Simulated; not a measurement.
# C11H14HfO: one molecule under many settings

Aim: run C11H14HfO under a spread of inputs, and see what each costs and gives.

The runs use an electronic-structure code, Gaussian basis; the settings change from run to run.

1 further run of the same task is left out (for a known fault of the program). Runs told in other sessions of the task aren't counted.

## (1) The geometry

An earlier PBE0-D4 in a triple-zeta def2 set relaxation fixed the geometry. Hf takes a core potential in def2 sets; no spin-orbit term is included.

27 atoms, charge 0, spin multiplicity 1.

Atoms are counted from 1 here; the program's logs count them from 0.

Bond lengths: C1–O2 1.381 Å, C1–H14 1.097 Å, C1–H15 1.100 Å, C1–H16 1.096 Å, O2–Hf3 1.939 Å, Hf3–C4 2.501 Å, Hf3–C5 2.521 Å, Hf3–C6 2.536 Å, Hf3–C7 2.537 Å, Hf3–C8 2.528 Å, Hf3–C9 2.557 Å, Hf3–C10 2.544 Å, Hf3–C11 2.521 Å, Hf3–C12 2.513 Å, Hf3–C13 2.531 Å, Hf3–H17 1.844 Å, C4–C5 1.416 Å, C4–C8 1.412 Å and more. Angles: O2–C1–H14 110.9°, O2–C1–H15 111.9°, O2–C1–H16 110.5°, H14–C1–H15 107.9°, H14–C1–H16 107.7°, H15–C1–H16 107.7°, C1–O2–Hf3 155.3°, O2–Hf3–C4 112.6°, O2–Hf3–C5 137.6°, O2–Hf3–C6 118.2°, O2–Hf3–C7 87.7°, O2–Hf3–C8 84.5°, O2–Hf3–C9 138.5°, O2–Hf3–C10 114.2°, O2–Hf3–C11 85.9°, O2–Hf3–C12 88.4°, O2–Hf3–C13 119.0°, O2–Hf3–H17 99.1° and more.

## (2) wB97/x2c-TZVPPall

Options: coordinates scaled by 1.12, a grid of angular degree 11.

Contents of in.yaml:

```yaml
crystal:
  periodic: [false, false, false]
  atoms:
    - {symbol: C, position_ang: [-1.600992, -2.875861, 1.483672]}
    - {symbol: O, position_ang: [-0.523560, -1.878903, 0.996755]}
    - {symbol: Hf, position_ang: [0.220059, 0.038827, 0.301667]}
    - {symbol: C, position_ang: [-1.609657, 1.370070, -1.349747]}
    - {symbol: C, position_ang: [-0.854442, 2.508239, -0.544898]}
    - {symbol: C, position_ang: [-1.248680, 2.374749, 0.976091]}
    - {symbol: C, position_ang: [-2.260064, 1.164486, 1.112574]}
    - {symbol: C, position_ang: [-2.492704, 0.555794, -0.321237]}
    - {symbol: C, position_ang: [2.506014, 1.082387, -1.071845]}
    - {symbol: C, position_ang: [3.058411, 0.191298, 0.110438]}
    - {symbol: C, position_ang: [2.653635, -1.308923, -0.180639]}
    - {symbol: C, position_ang: [1.843681, -1.344676, -1.534420]}
    - {symbol: C, position_ang: [1.747654, 0.136217, -2.084769]}
    - {symbol: H, position_ang: [-1.668481, -3.849362, 0.736302]}
    - {symbol: H, position_ang: [-2.717374, -2.357811, 1.531732]}
    - {symbol: H, position_ang: [-1.330770, -3.286169, 2.608986]}
    - {symbol: H, position_ang: [0.955493, 0.769783, 2.088183]}
    - {symbol: H, position_ang: [-1.563641, 1.188771, -2.544398]}
    - {symbol: H, position_ang: [-0.106063, 3.332763, -1.015967]}
    - {symbol: H, position_ang: [-0.849887, 3.069179, 1.879959]}
    - {symbol: H, position_ang: [-2.738187, 0.756148, 2.145997]}
    - {symbol: H, position_ang: [-3.191831, -0.395599, -0.586475]}
    - {symbol: H, position_ang: [2.632846, 2.280742, -1.173925]}
    - {symbol: H, position_ang: [3.683765, 0.585894, 1.065072]}
    - {symbol: H, position_ang: [2.876355, -2.256521, 0.536475]}
    - {symbol: H, position_ang: [1.364303, -2.328460, -2.050405]}
    - {symbol: H, position_ang: [1.214115, 0.476927, -3.115154]}
basis:
  gaussian: {orbitals: x2c-TZVPPall, final_grid: {core_spheres: 5, valence_spheres: 4, degree: 11}}
hamiltonian: {xc: {name: wB97}}
output: {forces: true}
```

On the command line:

```sh
> dft run in.yaml --threads 11 --pin off --events-out ev --progress --plain --max-ram 174080MiB --backend cuda --devices 0, --max-vram 75GiB
```

The program printed (excerpt; [...] marks lines left out):

```text
Functional definition: wB97
  name "wB97"
  cite "Chai & Head-Gordon, J. Chem. Phys. 128, 084106 (2008) doi:10.1063/1.2834918"
  cite "Becke, J. Chem. Phys. 107, 8554 (1997) doi:10.1063/1.475007"
[...]
  # The coefficients of nought are those of the uniform gas.
[...]
      + integral(e_c_pw_opposite_spin*poly(b97_u_opposite, 1, cos1, cos2, cos3, cos4))
3752 factors; their error is unknown
1056 factors; integrals over basis functions are off by at most 2.1e-5 eV
[...]
mean field -424090.73943187 eV, -15585.0472150934 hartree, gradient 3.1e-5 eV, S^2 0.000000; 0 other end points of the search recorded, 0 dependent functions left out
[...]
reference -424090.73942184 eV, -15585.0472147250 hartree; 80, 80 occupied and 585, 585 virtual orbitals, 3752 factors
Total energy: -424090.73942184 eV, -15585.0472147250 hartree
Relativity: scalar
Atom 0 at    -1.600992    -2.875861     1.483672 Å, force     0.018108     0.230055    -0.049160 eV/Å
Atom 1 at    -0.523560    -1.878903     0.996755 Å, force    -1.363109     0.431186     0.101954 eV/Å
Atom 2 at     0.220059     0.038827     0.301667 Å, force    -0.429893    -1.233132     1.132346 eV/Å
Atom 3 at    -1.609657     1.370070    -1.349747 Å, force     0.187324     0.021304     2.854207 eV/Å
Atom 4 at    -0.854442     2.508239    -0.544898 Å, force    -1.270705    -2.408361     1.318937 eV/Å
[...]
Atom 11 at     1.843681    -1.344676    -1.534420 Å, force     0.516045     2.459413     1.655791 eV/Å
Atom 12 at     1.747654     0.136217    -2.084769 Å, force     0.906549    -0.741361     2.801187 eV/Å
Atom 13 at    -1.668481    -3.849362     0.736302 Å, force     0.365627     2.735165     1.869998 eV/Å
Atom 14 at    -2.717374    -2.357811     1.531732 Å, force     3.045007    -1.204797    -0.179622 eV/Å
Atom 15 at    -1.330770    -3.286169     2.608986 Å, force    -0.569791     1.274944    -3.069168 eV/Å
Atom 16 at     0.955493     0.769783     2.088183 Å, force    -0.729774    -0.758117    -1.755583 eV/Å
Atom 17 at    -1.563641     1.188771    -2.544398 Å, force    -0.135152     0.523783     3.400457 eV/Å
Atom 18 at    -0.106063     3.332763    -1.015967 Å, force    -2.119440    -2.344544     1.368370 eV/Å
Atom 19 at    -0.849887     3.069179     1.879959 Å, force    -1.069869    -2.019697    -2.549915 eV/Å
Atom 20 at    -2.738187     0.756148     2.145997 Å, force     1.404119     1.144205    -2.967874 eV/Å
Atom 21 at    -3.191831    -0.395599    -0.586475 Å, force     1.997918     2.657314     0.741574 eV/Å
Atom 22 at     2.632846     2.280742    -1.173925 Å, force    -0.383332    -3.379624     0.293325 eV/Å
Atom 23 at     3.683765     0.585894     1.065072 Å, force    -1.830591    -1.119320    -2.674586 eV/Å
Atom 24 at     2.876355    -2.256521     0.536475 Å, force    -0.653612     2.690946    -2.024265 eV/Å
Atom 25 at     1.364303    -2.328460    -2.050405 Å, force     1.330978     2.823356     1.487981 eV/Å
Atom 26 at     1.214115     0.476927    -3.115154 Å, force     1.493661    -0.958602     2.903189 eV/Å
Dipole moment:    -0.205863     0.028374    -0.342918 e Å
```

It took 8 s on 1 × H100 with 11 threads of AMD EPYC 7R13, shared host.

Largest force 3.477 eV/Å, dipole 1.93 D.

## (3) CCSD(T)/def2-SVP

Set apart from the defaults: charge -1, multiplicity 2, restricted open-shell orbitals, a grid of angular degree 11, correlated electrons set to all.

Contents of in.yaml:

```yaml
crystal:
  periodic: [false, false, false]
  atoms:
    - {symbol: C, position_ang: [-1.429457, -2.567733, 1.324707]}
    - {symbol: O, position_ang: [-0.467465, -1.677592, 0.889959]}
    - {symbol: Hf, position_ang: [0.196481, 0.034667, 0.269345]}
    - {symbol: C, position_ang: [-1.437194, 1.223277, -1.205131]}
    - {symbol: C, position_ang: [-0.762895, 2.239499, -0.486516]}
    - {symbol: C, position_ang: [-1.114893, 2.120312, 0.871510]}
    - {symbol: C, position_ang: [-2.017915, 1.039720, 0.993369]}
    - {symbol: C, position_ang: [-2.225628, 0.496244, -0.286819]}
    - {symbol: C, position_ang: [2.237512, 0.966417, -0.957004]}
    - {symbol: C, position_ang: [2.730725, 0.170801, 0.098605]}
    - {symbol: C, position_ang: [2.369317, -1.168681, -0.161285]}
    - {symbol: C, position_ang: [1.646144, -1.200604, -1.370018]}
    - {symbol: C, position_ang: [1.560406, 0.121622, -1.861401]}
    - {symbol: H, position_ang: [-1.489715, -3.436930, 0.657413]}
    - {symbol: H, position_ang: [-2.426226, -2.105189, 1.367618]}
    - {symbol: H, position_ang: [-1.188187, -2.934079, 2.329452]}
    - {symbol: H, position_ang: [0.853119, 0.687306, 1.864449]}
    - {symbol: H, position_ang: [-1.396108, 1.061402, -2.271784]}
    - {symbol: H, position_ang: [-0.094699, 2.975682, -0.907113]}
    - {symbol: H, position_ang: [-0.758827, 2.740339, 1.678535]}
    - {symbol: H, position_ang: [-2.444810, 0.675132, 1.916068]}
    - {symbol: H, position_ang: [-2.849849, -0.353213, -0.523638]}
    - {symbol: H, position_ang: [2.350756, 2.036377, -1.048148]}
    - {symbol: H, position_ang: [3.289076, 0.523120, 0.950957]}
    - {symbol: H, position_ang: [2.568174, -2.014751, 0.478996]}
    - {symbol: H, position_ang: [1.218128, -2.078982, -1.830719]}
    - {symbol: H, position_ang: [1.084031, 0.425828, -2.781388]}
basis:
  gaussian: {orbitals: def2-SVP, final_grid: {core_spheres: 5, valence_spheres: 4, degree: 11}}
total_charge: -1
magnetization: {spin_polarized: false, initial_magnetization: 1}
hamiltonian: {xc: {name: HF}}
correlation: {method: ccsd_t, electrons: all}
```

Launched as before.

The program printed (excerpt; [...] marks lines left out):

```text
Functional definition: HF
  name "HF"
  cite "Fock, Z. Phys. 61, 126 (1930) doi:10.1007/BF01340294"
  parent pbe
[...]
2774 factors; integrals over basis functions are off by at most 1.4e-3 eV
[...]
mean field -14875.16007564 eV, -546.6520500342 hartree, gradient 6.2e-6 eV, S^2 0.750000; 10 other end points of the search recorded, 0 dependent functions left out
[...]
determinant -14875.16007564 eV, -546.6520500342 hartree, with singles and doubles -14931.15087673 eV, -548.7096740222 hartree
determinant -14874.55111544 eV, -546.6296711594 hartree, with singles and doubles -14930.54075856 eV, -548.6872525929 hartree
reference -14875.16007564 eV, -546.6520500342 hartree; 51, 50 occupied and 219, 220 virtual orbitals, 2774 factors
second order -54.46019785 eV of doubles, -0.03686760 eV of singles
cycle   1  -55.98967252 eV  change    1.1e-3 eV  update   5.1e-3
[...]
cycle  13  -55.99070877 eV  change    6.3e-5 eV  update   3.7e-5
perturbative correction -2.39462946 eV, -0.0880010095 hartree
Total energy: -14933.54541387 eV, -548.7976716392 hartree
```

Wall time 95 s (1 × H100 with 11 threads of AMD EPYC 7R13, shared host); peak host memory 6.4 GiB.

T1 0.015.

## (4) PBE0-DH/x2c-TZVPPall

Options: atoms shaken by 0.08 Å.

Contents of in.yaml:

```yaml
crystal:
  periodic: [false, false, false]
  atoms:
    - {symbol: C, position_ang: [-1.422354, -2.527512, 1.276702]}
    - {symbol: O, position_ang: [-0.384578, -1.728813, 0.950204]}
    - {symbol: Hf, position_ang: [0.079198, 0.124899, 0.319656]}
    - {symbol: C, position_ang: [-1.438620, 1.323426, -1.286138]}
    - {symbol: C, position_ang: [-0.785837, 2.343958, -0.479099]}
    - {symbol: C, position_ang: [-1.038574, 2.091722, 0.915685]}
    - {symbol: C, position_ang: [-2.015438, 1.059607, 1.066549]}
    - {symbol: C, position_ang: [-2.271325, 0.388621, -0.346296]}
    - {symbol: C, position_ang: [2.297047, 0.950692, -1.000823]}
    - {symbol: C, position_ang: [2.662080, 0.154645, 0.180506]}
    - {symbol: C, position_ang: [2.341979, -1.136430, -0.083043]}
    - {symbol: C, position_ang: [1.420144, -1.218968, -1.421149]}
    - {symbol: C, position_ang: [1.554779, 0.155954, -1.786955]}
    - {symbol: H, position_ang: [-1.598118, -3.546783, 0.716061]}
    - {symbol: H, position_ang: [-2.249633, -2.108422, 1.408646]}
    - {symbol: H, position_ang: [-1.345780, -2.793327, 2.322481]}
    - {symbol: H, position_ang: [0.819309, 0.661060, 1.863699]}
    - {symbol: H, position_ang: [-1.320939, 1.090492, -2.218567]}
    - {symbol: H, position_ang: [-0.073787, 3.022085, -0.831430]}
    - {symbol: H, position_ang: [-0.786076, 2.770102, 1.746657]}
    - {symbol: H, position_ang: [-2.441989, 0.733340, 2.033964]}
    - {symbol: H, position_ang: [-2.987934, -0.256784, -0.459738]}
    - {symbol: H, position_ang: [2.489316, 2.003713, -1.044090]}
    - {symbol: H, position_ang: [3.210859, 0.430768, 1.042990]}
    - {symbol: H, position_ang: [2.473316, -1.959149, 0.487236]}
    - {symbol: H, position_ang: [1.350800, -2.069162, -1.893886]}
    - {symbol: H, position_ang: [1.110078, 0.464654, -2.678887]}
basis:
  gaussian: {orbitals: x2c-TZVPPall}
hamiltonian: {xc: {name: PBE0-DH}}
```

Same command.

The program printed (excerpt; [...] marks lines left out):

```text
Functional definition: PBE0-DH
  name "PBE0-DH"
  cite "Brémond & Adamo, J. Chem. Phys. 135, 024106 (2011) doi:10.1063/1.3604569"
  cite "Perdew, Burke & Ernzerhof, Phys. Rev. Lett. 77, 3865 (1996) doi:10.1103/PhysRevLett.77.3865"
[...]
4177 factors; integrals over basis functions are off by at most 9.1e-4 eV
[...]
mean field -423996.96002121 eV, -15581.6008853177 hartree, gradient 2.9e-6 eV, S^2 0.000000; 0 other end points of the search recorded, 0 dependent functions left out
35 core orbitals not correlated: weight in the atoms' cores, before any rotation towards them, 1.000 or more for the frozen orbitals, at most 0.000 for the correlated occupied ones
reference -423996.96005617 eV, -15581.6008866025 hartree; 45, 45 occupied and 585, 585 virtual orbitals, 4177 factors
second order -87.41935034 eV of doubles, -0.00000000 eV of singles
Total energy: -424007.88747496 eV, -15582.0024618363 hartree
Relativity: scalar
```

Wall time 10 s (1 × H100 with 11 threads of AMD EPYC 7R13, shared host); peak host memory 5.4 GiB.

## (5) CCSD(T)/def2-SVP

Set apart from the defaults: atoms shaken by 0.03 Å, correlated electrons set to all.

Contents of in.yaml:

```yaml
crystal:
  periodic: [false, false, false]
  atoms:
    - {symbol: C, position_ang: [-1.398503, -2.591969, 1.297698]}
    - {symbol: O, position_ang: [-0.498162, -1.701363, 0.905314]}
    - {symbol: Hf, position_ang: [0.172498, 0.047451, 0.287703]}
    - {symbol: C, position_ang: [-1.405153, 1.267783, -1.236749]}
    - {symbol: C, position_ang: [-0.733189, 2.237944, -0.461694]}
    - {symbol: C, position_ang: [-1.087100, 2.074064, 0.964874]}
    - {symbol: C, position_ang: [-2.017011, 1.000202, 1.055796]}
    - {symbol: C, position_ang: [-2.260450, 0.537231, -0.310434]}
    - {symbol: C, position_ang: [2.187998, 0.942965, -0.957497]}
    - {symbol: C, position_ang: [2.773899, 0.187685, 0.112991]}
    - {symbol: C, position_ang: [2.354954, -1.181294, -0.113329]}
    - {symbol: C, position_ang: [1.680416, -1.157830, -1.367062]}
    - {symbol: C, position_ang: [1.598878, 0.166283, -1.873536]}
    - {symbol: H, position_ang: [-1.466104, -3.465870, 0.694595]}
    - {symbol: H, position_ang: [-2.420734, -2.135568, 1.382788]}
    - {symbol: H, position_ang: [-1.220736, -2.909125, 2.332141]}
    - {symbol: H, position_ang: [0.869837, 0.692002, 1.866033]}
    - {symbol: H, position_ang: [-1.403065, 1.112231, -2.256735]}
    - {symbol: H, position_ang: [-0.090554, 2.925489, -0.899094]}
    - {symbol: H, position_ang: [-0.775131, 2.720676, 1.659748]}
    - {symbol: H, position_ang: [-2.412885, 0.667849, 1.879173]}
    - {symbol: H, position_ang: [-2.881511, -0.367651, -0.519327]}
    - {symbol: H, position_ang: [2.346983, 2.009433, -1.006186]}
    - {symbol: H, position_ang: [3.289835, 0.465019, 0.951220]}
    - {symbol: H, position_ang: [2.606305, -2.023446, 0.445007]}
    - {symbol: H, position_ang: [1.246195, -2.096823, -1.881998]}
    - {symbol: H, position_ang: [1.090307, 0.390760, -2.740626]}
basis:
  gaussian: {orbitals: def2-SVP}
hamiltonian: {xc: {name: HF}}
correlation: {method: ccsd_t, electrons: all}
```

The command is unchanged.

The program printed (excerpt; [...] marks lines left out):

```text
Functional definition: HF
  name "HF"
  cite "Fock, Z. Phys. 61, 126 (1930) doi:10.1007/BF01340294"
  parent pbe
[...]
2774 factors; integrals over basis functions are off by at most 1.4e-3 eV
[...]
mean field -14875.68765625 eV, -546.6714382641 hartree, gradient 3.6e-6 eV, S^2 0.000000; 0 other end points of the search recorded, 0 dependent functions left out
reference -14875.68765625 eV, -546.6714382641 hartree; 50, 50 occupied and 220, 220 virtual orbitals, 2774 factors
second order -53.74679902 eV of doubles, -0.00000000 eV of singles
cycle   1  -53.39873026 eV  change    3.5e-1 eV  update   2.0e-1
[...]
cycle   9  -55.25778838 eV  change   -6.8e-5 eV  update   9.4e-5
perturbative correction -2.37712779 eV, -0.0873578350 hartree
Total energy: -14933.32257243 eV, -548.7894823671 hartree
```

It took 14 s on 1 × H100 with 11 threads of AMD EPYC 7R13, shared host.

T1 0.011.

## (6) B97M-V/def2-SVPD

Set apart from the defaults: relativity set to scalar.

Contents of in.yaml:

```yaml
crystal:
  periodic: [false, false, false]
  atoms:
    - {symbol: C, position_ang: [-1.429457, -2.567733, 1.324707]}
    - {symbol: O, position_ang: [-0.467465, -1.677592, 0.889959]}
    - {symbol: Hf, position_ang: [0.196481, 0.034667, 0.269345]}
    - {symbol: C, position_ang: [-1.437194, 1.223277, -1.205131]}
    - {symbol: C, position_ang: [-0.762895, 2.239499, -0.486516]}
    - {symbol: C, position_ang: [-1.114893, 2.120312, 0.871510]}
    - {symbol: C, position_ang: [-2.017915, 1.039720, 0.993369]}
    - {symbol: C, position_ang: [-2.225628, 0.496244, -0.286819]}
    - {symbol: C, position_ang: [2.237512, 0.966417, -0.957004]}
    - {symbol: C, position_ang: [2.730725, 0.170801, 0.098605]}
    - {symbol: C, position_ang: [2.369317, -1.168681, -0.161285]}
    - {symbol: C, position_ang: [1.646144, -1.200604, -1.370018]}
    - {symbol: C, position_ang: [1.560406, 0.121622, -1.861401]}
    - {symbol: H, position_ang: [-1.489715, -3.436930, 0.657413]}
    - {symbol: H, position_ang: [-2.426226, -2.105189, 1.367618]}
    - {symbol: H, position_ang: [-1.188187, -2.934079, 2.329452]}
    - {symbol: H, position_ang: [0.853119, 0.687306, 1.864449]}
    - {symbol: H, position_ang: [-1.396108, 1.061402, -2.271784]}
    - {symbol: H, position_ang: [-0.094699, 2.975682, -0.907113]}
    - {symbol: H, position_ang: [-0.758827, 2.740339, 1.678535]}
    - {symbol: H, position_ang: [-2.444810, 0.675132, 1.916068]}
    - {symbol: H, position_ang: [-2.849849, -0.353213, -0.523638]}
    - {symbol: H, position_ang: [2.350756, 2.036377, -1.048148]}
    - {symbol: H, position_ang: [3.289076, 0.523120, 0.950957]}
    - {symbol: H, position_ang: [2.568174, -2.014751, 0.478996]}
    - {symbol: H, position_ang: [1.218128, -2.078982, -1.830719]}
    - {symbol: H, position_ang: [1.084031, 0.425828, -2.781388]}
basis:
  gaussian: {orbitals: def2-SVPD}
hamiltonian: {xc: {name: B97M-V}, pseudopotentials: {relativity: scalar}}
```

Launched as before.

The program printed (excerpt; [...] marks lines left out):

```text
Functional definition: B97M-V
  name "B97M-V"
  cite "Mardirossian & Head-Gordon, J. Chem. Phys. 142, 074111 (2015) doi:10.1063/1.4907719"
  cite "Becke, J. Chem. Phys. 107, 8554 (1997) doi:10.1063/1.475007"
  cite "Vydrov & Van Voorhis, J. Chem. Phys. 133, 244103 (2010) doi:10.1063/1.3521275"
  # Of w^i u^j: cxij and so on, Table III.
[...]
  gx(w, u) = cx00 + cx01*u + cx02*u^2 + (cx10 + cx11*u)*w
  gss(w, u) = css00 + css02*u^2 + css10*w + (css32*w^3 + css42*w^4)*u^2
  gos(w, u) = cos00 + cos01*u + cos03*u^3 + cos10*w + cos32*w^3*u^2
[...]
      + integral(e_c_pw_mod_opposite_spin*gos(b97_w_opposite, b97_u_opposite)) + vv10(b, c)
3260 factors; their error is unknown
[...]
mean field -14987.68140688 eV, -550.7871326877 hartree, gradient 7.0e-5 eV, S^2 0.000000; 0 other end points of the search recorded, 0 dependent functions left out
reference -14987.68153064 eV, -550.7871372358 hartree; 50, 50 occupied and 340, 340 virtual orbitals, 3260 factors
Total energy: -14987.68153064 eV, -550.7871372358 hartree
Relativity: scalar
```

It took 4.3 s on 1 × H100 with 11 threads of AMD EPYC 7R13, shared host.

## (7) B2PLYP/ANO-RCC-VTZP

Options: relativity set to scalar.

in.yaml: that of step 6 with these lines changed.

```diff
@@ -31,3 +31,4 @@
 basis:
-  gaussian: {orbitals: def2-SVPD}
-hamiltonian: {xc: {name: B97M-V}, pseudopotentials: {relativity: scalar}}
+  gaussian: {orbitals: ANO-RCC-VTZP}
+hamiltonian: {xc: {name: B2PLYP}, pseudopotentials: {relativity: scalar}}
+output: {forces: true}
```

Same command.

The program printed (excerpt; [...] marks lines left out):

```text
Functional definition: B2PLYP
  name "B2PLYP"
  cite "Grimme, J. Chem. Phys. 124, 034108 (2006) doi:10.1063/1.2148954"
  cite "Becke, Phys. Rev. A 38, 3098 (1988) doi:10.1103/PhysRevA.38.3098"
  cite "Lee, Yang & Parr, Phys. Rev. B 37, 785 (1988) doi:10.1103/PhysRevB.37.785"
[...]
4169 factors; integrals over basis functions are off by at most 1.3e-3 eV
[...]
mean field -423981.73387226 eV, -15581.0413346643 hartree, gradient 5.9e-6 eV, S^2 0.000000; 0 other end points of the search recorded, 0 dependent functions left out
35 core orbitals not correlated: weight in the atoms' cores, before any rotation towards them, 1.000 or more for the frozen orbitals, at most 0.000 for the correlated occupied ones
reference -423981.73417876 eV, -15581.0413459281 hartree; 45, 45 occupied and 580, 580 virtual orbitals, 4169 factors
second order -111.51565986 eV of doubles, -0.00000000 eV of singles
[...]
Atom 17 at    -1.396108     1.061402    -2.271784 Å, force    -0.011624     0.020788     0.129603 eV/Å
Atom 18 at    -0.094699     2.975682    -0.907113 Å, force    -0.084970    -0.085674     0.052330 eV/Å
Atom 19 at    -0.758827     2.740339     1.678535 Å, force    -0.044350    -0.075251    -0.100383 eV/Å
Atom 20 at    -2.444810     0.675132     1.916068 Å, force     0.051735     0.046710    -0.110600 eV/Å
Atom 21 at    -2.849849    -0.353213    -0.523638 Å, force     0.073966     0.103695     0.024295 eV/Å
Atom 22 at     2.350756     2.036377    -1.048148 Å, force    -0.010677    -0.128811     0.011769 eV/Å
Atom 23 at     3.289076     0.523120     0.950957 Å, force    -0.068321    -0.043875    -0.104879 eV/Å
Atom 24 at     2.568174    -2.014751     0.478996 Å, force    -0.022895     0.103794    -0.075617 eV/Å
Atom 25 at     1.218128    -2.078982    -1.830719 Å, force     0.052558     0.105480     0.051508 eV/Å
Atom 26 at     1.084031     0.425828    -2.781388 Å, force     0.061554    -0.039621     0.107264 eV/Å
Dipole moment:    -0.210687    -0.029908    -0.313448 e Å
```

Run time: 41 s. Hardware: 1 × H100 with 11 threads of AMD EPYC 7R13, shared host; peak host memory 13 GiB.

Largest force 0.683 eV/Å, dipole 1.82 D.

(Continued in part 2 of 2.)
